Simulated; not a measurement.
# MoH+ (triplet): one geometry, many settings

What do other methods and options give for MoH+ (triplet) at this geometry, and how long do they take?

The runs use an electronic-structure code, Gaussian basis; the settings change from run to run.

17 further runs of the same task are left out: 5 for a known fault of the program, 6 that didn't finish, 6 set aside as unsound or not needed.

### 1 What is computed

The geometry is a PBE0/def2-TZVP stationary point (not a proven minimum) of the parent state, kept for this charge and spin. No spin-orbit coupling is included. Elements past krypton take def2 core potentials.

2 atoms, charge 1, spin multiplicity 3.

Atoms are counted from 1 here; the program's logs count them from 0.

Bond lengths: Mo1–H2 1.689 Å.

Geometry (Å):

```xyz
2
charge 1, multiplicity 3
Mo    0.0000    0.0000    0.0000
H     0.0000    0.0000    1.6888
```

### 2 HF/def2-mTZVP

in.yaml reads:

```yaml
crystal:
  periodic: [false, false, false]
  atoms:
    - {symbol: Mo, position_ang: [0.000000, 0.000000, 0.000000]}
    - {symbol: H, position_ang: [0.000000, 0.000000, 1.688800]}
basis:
  gaussian: {orbitals: def2-mTZVP}
total_charge: 1
magnetization: {spin_polarized: false, initial_magnetization: 2}
hamiltonian: {xc: hf, pseudopotentials: {relativity: scalar}}
output: {forces: true, orbitals: {seedname: orbitals}}
```

On the command line:

```
dft run in.yaml --threads 1 --pin off --events-out ev --progress --plain --max-ram 2393MiB
```

Standard output:

```text
Functional definition: HF
  name "HF"
  cite "Fock, Z. Phys. 61, 126 (1930) doi:10.1007/BF01340294"
  parent pbe
  exchange = exact_x
  correlation = 0
417 factors; integrals over basis functions are off by at most 2.0e-4 eV
mean field evaluation 1: about -1840.7340 eV, gradient 1.5e1 eV
mean field evaluation 2: about -1840.7431 eV, gradient 1.5e1 eV
mean field evaluation 4: about -1841.5300 eV, gradient 2.5e0 eV
mean field evaluation 8: about -1841.2266 eV, gradient 3.5e0 eV
mean field evaluation 16: about -1843.3862 eV, gradient 1.3e-2 eV
mean field evaluation 32: about -1843.7321 eV, gradient 2.2e-2 eV
mean field evaluation 64: about -1843.7287 eV, gradient 5.3e-2 eV
mean field evaluation 96: about -1843.0610 eV, gradient 8.8e-1 eV
mean field evaluation 128: about -1842.3392 eV, gradient 2.8e-1 eV
mean field evaluation 160: about -1840.9762 eV, gradient 8.2e0 eV
mean field evaluation 192: about -1841.9882 eV, gradient 1.2e1 eV
mean field evaluation 224: about -1843.3260 eV, gradient 2.6e-1 eV
mean field evaluation 256: about -1842.9990 eV, gradient 1.2e0 eV
mean field evaluation 288: about -1841.9525 eV, gradient 1.5e0 eV
mean field evaluation 320: about -1843.7112 eV, gradient 3.0e-1 eV
mean field evaluation 352: about -1841.4221 eV, gradient 1.4e0 eV
mean field evaluation 384: about -1841.9979 eV, gradient 1.9e-1 eV
mean field -1843.73220958 eV, -67.7559089756 hartree, gradient 4.0e-6 eV, S^2 2.000000; 9 other end points of the search recorded, 0 dependent functions left out
the calculation of the forces begins
reference -1843.73220958 eV, -67.7559089756 hartree; 8, 6 occupied and 28, 30 virtual orbitals, 417 factors
Total energy: -1843.73220958 eV, -67.7559089756 hartree
Relativity: scalar
Atom 0 at     0.000000     0.000000     0.000000 Å, force    -0.000000     0.000000    -0.022320 eV/Å
Atom 1 at     0.000000     0.000000     1.688800 Å, force     0.000000    -0.000000     0.022320 eV/Å
Dipole moment:    -0.000000    -0.000000    -0.632712 e Å
```

Run time: 1.9 s. Hardware: 1 thread of Intel Xeon Platinum 8259CL at 2.50GHz, shared host.

### 3 HF/def2-mTZVP

in.yaml, as its differences from that of step 2:

```diff
@@ -9,3 +9,3 @@
 magnetization: {spin_polarized: false, initial_magnetization: 2}
-hamiltonian: {xc: hf, pseudopotentials: {relativity: scalar}}
-output: {forces: true, orbitals: {seedname: orbitals}}
+hamiltonian: {xc: hf}
+output: {orbitals: {seedname: orbitals}}
```

Launched as before.

Standard output:

```text
Functional definition: HF
  name "HF"
  cite "Fock, Z. Phys. 61, 126 (1930) doi:10.1007/BF01340294"
  parent pbe
  exchange = exact_x
  correlation = 0
417 factors; integrals over basis functions are off by at most 2.0e-4 eV
mean field evaluation 1: about -1840.7338 eV, gradient 1.5e1 eV
mean field evaluation 2: about -1840.7429 eV, gradient 1.5e1 eV
mean field evaluation 4: about -1841.5298 eV, gradient 2.5e0 eV
mean field evaluation 8: about -1841.2264 eV, gradient 3.5e0 eV
mean field evaluation 16: about -1843.3861 eV, gradient 1.3e-2 eV
mean field evaluation 32: about -1843.7319 eV, gradient 2.2e-2 eV
mean field evaluation 64: about -1843.7276 eV, gradient 5.4e-2 eV
mean field evaluation 96: about -1843.7089 eV, gradient 3.7e-1 eV
mean field evaluation 128: about -1842.8352 eV, gradient 8.9e-1 eV
mean field evaluation 160: about -1843.3261 eV, gradient 3.5e-1 eV
mean field evaluation 192: about -1842.6983 eV, gradient 7.3e-2 eV
mean field evaluation 224: about -1843.3577 eV, gradient 2.8e-1 eV
mean field evaluation 256: about -1842.9545 eV, gradient 2.4e0 eV
mean field evaluation 288: about -1842.0072 eV, gradient 1.5e0 eV
mean field evaluation 320: about -1841.6903 eV, gradient 2.2e0 eV
mean field evaluation 352: about -1843.6936 eV, gradient 4.4e-1 eV
mean field evaluation 384: about -1843.7060 eV, gradient 3.9e-1 eV
mean field -1843.73201949 eV, -67.7559019899 hartree, gradient 4.1e-6 eV, S^2 2.000000; 9 other end points of the search recorded, 0 dependent functions left out
reference -1843.73201949 eV, -67.7559019899 hartree; 8, 6 occupied and 28, 30 virtual orbitals, 417 factors
Total energy: -1843.73201949 eV, -67.7559019899 hartree
```

It took 1.7 s on 1 thread of Intel Xeon Platinum 8259CL at 2.50GHz, shared host.

### 4 MP2 on ROHF/def2-SVPD

in.yaml reads:

```yaml
crystal:
  periodic: [false, false, false]
  atoms:
    - {symbol: Mo, position_ang: [0.000000, 0.000000, 0.000000]}
    - {symbol: H, position_ang: [0.000000, 0.000000, 1.688800]}
basis:
  gaussian: {orbitals: def2-SVPD}
total_charge: 1
magnetization: {spin_polarized: false, initial_magnetization: 2}
correlation: {method: mp2, electrons: outside_noble_gas}
```

Same command.

Standard output:

```text
Functional definition: HF
  name "HF"
  cite "Fock, Z. Phys. 61, 126 (1930) doi:10.1007/BF01340294"
  parent pbe
  exchange = exact_x
  correlation = 0
408 factors; integrals over basis functions are off by at most 1.3e-3 eV
mean field evaluation 1: about -1840.0801 eV, gradient 1.8e1 eV
mean field evaluation 2: about -1840.0822 eV, gradient 1.8e1 eV
mean field evaluation 4: about -1841.1526 eV, gradient 2.6e0 eV
mean field evaluation 8: about -1840.8851 eV, gradient 3.2e0 eV
mean field evaluation 16: about -1843.0259 eV, gradient 4.7e-3 eV
mean field evaluation 32: about -1843.3895 eV, gradient 6.1e-2 eV
mean field evaluation 64: about -1842.7544 eV, gradient 1.9e0 eV
mean field evaluation 96: about -1843.3882 eV, gradient 9.6e-2 eV
mean field evaluation 128: about -1843.3700 eV, gradient 3.5e-1 eV
mean field evaluation 160: about -1843.3870 eV, gradient 1.1e-1 eV
mean field evaluation 192: about -1841.8739 eV, gradient 3.8e0 eV
mean field evaluation 224: about -1843.3855 eV, gradient 1.5e-1 eV
mean field evaluation 256: about -1842.5976 eV, gradient 1.0e0 eV
mean field evaluation 288: about -1843.0259 eV, gradient 1.0e-4 eV
mean field evaluation 320: about -1840.8395 eV, gradient 1.5e-2 eV
mean field evaluation 352: about -1843.3896 eV, gradient 2.5e-2 eV
mean field -1843.38969474 eV, -67.7433217873 hartree, gradient 1.5e-6 eV, S^2 2.000000; 22 other end points of the search recorded, 0 dependent functions left out
mean field evaluation 384: about -1844.2535 eV, gradient 7.4e-1 eV
mean field evaluation 416: about -1844.3474 eV, gradient 2.0e-1 eV
unrestricted determinant -1844.34800224 eV, -67.7785389384 hartree, S^2 3.0299
4 core orbitals not correlated: weight in the atoms' cores, before any rotation towards them, 0.999 or more for the frozen orbitals, at most 0.000 for the correlated occupied ones
reference -1843.38969474 eV, -67.7433217873 hartree; 4, 2 occupied and 34, 36 virtual orbitals, 408 factors
second order -2.06631204 eV of doubles, -0.01230722 eV of singles
Total energy: -1845.46831400 eV, -67.8197096361 hartree
```

Wall time 3.4 s (1 thread of Intel Xeon Platinum 8259CL at 2.50GHz, shared host).

### 5 The runs in one table

```csv
level,correlated,functions,energy (eV),time
HF/def2-mTZVP (relativity set),,36,-1843.7322,1.9 s
HF/def2-mTZVP,,36,-1843.7320,1.7 s
MP2 on ROHF/def2-SVPD,outside noble gas,42,-1845.4683,3.4 s
```

### 6 Outcome

| quantity | value |
| --- | --- |
| runs | 3 |
| quickest | HF/def2-mTZVP, 1.7 s |
| slowest | MP2 on ROHF/def2-SVPD, 3.4 s |

In words: Total energies in different bases, with other cores or another treatment of relativity can't be set against each other. MP2 on ROHF/def2-SVPD took 2 times as long as HF/def2-mTZVP; the jobs differ in more than the method.
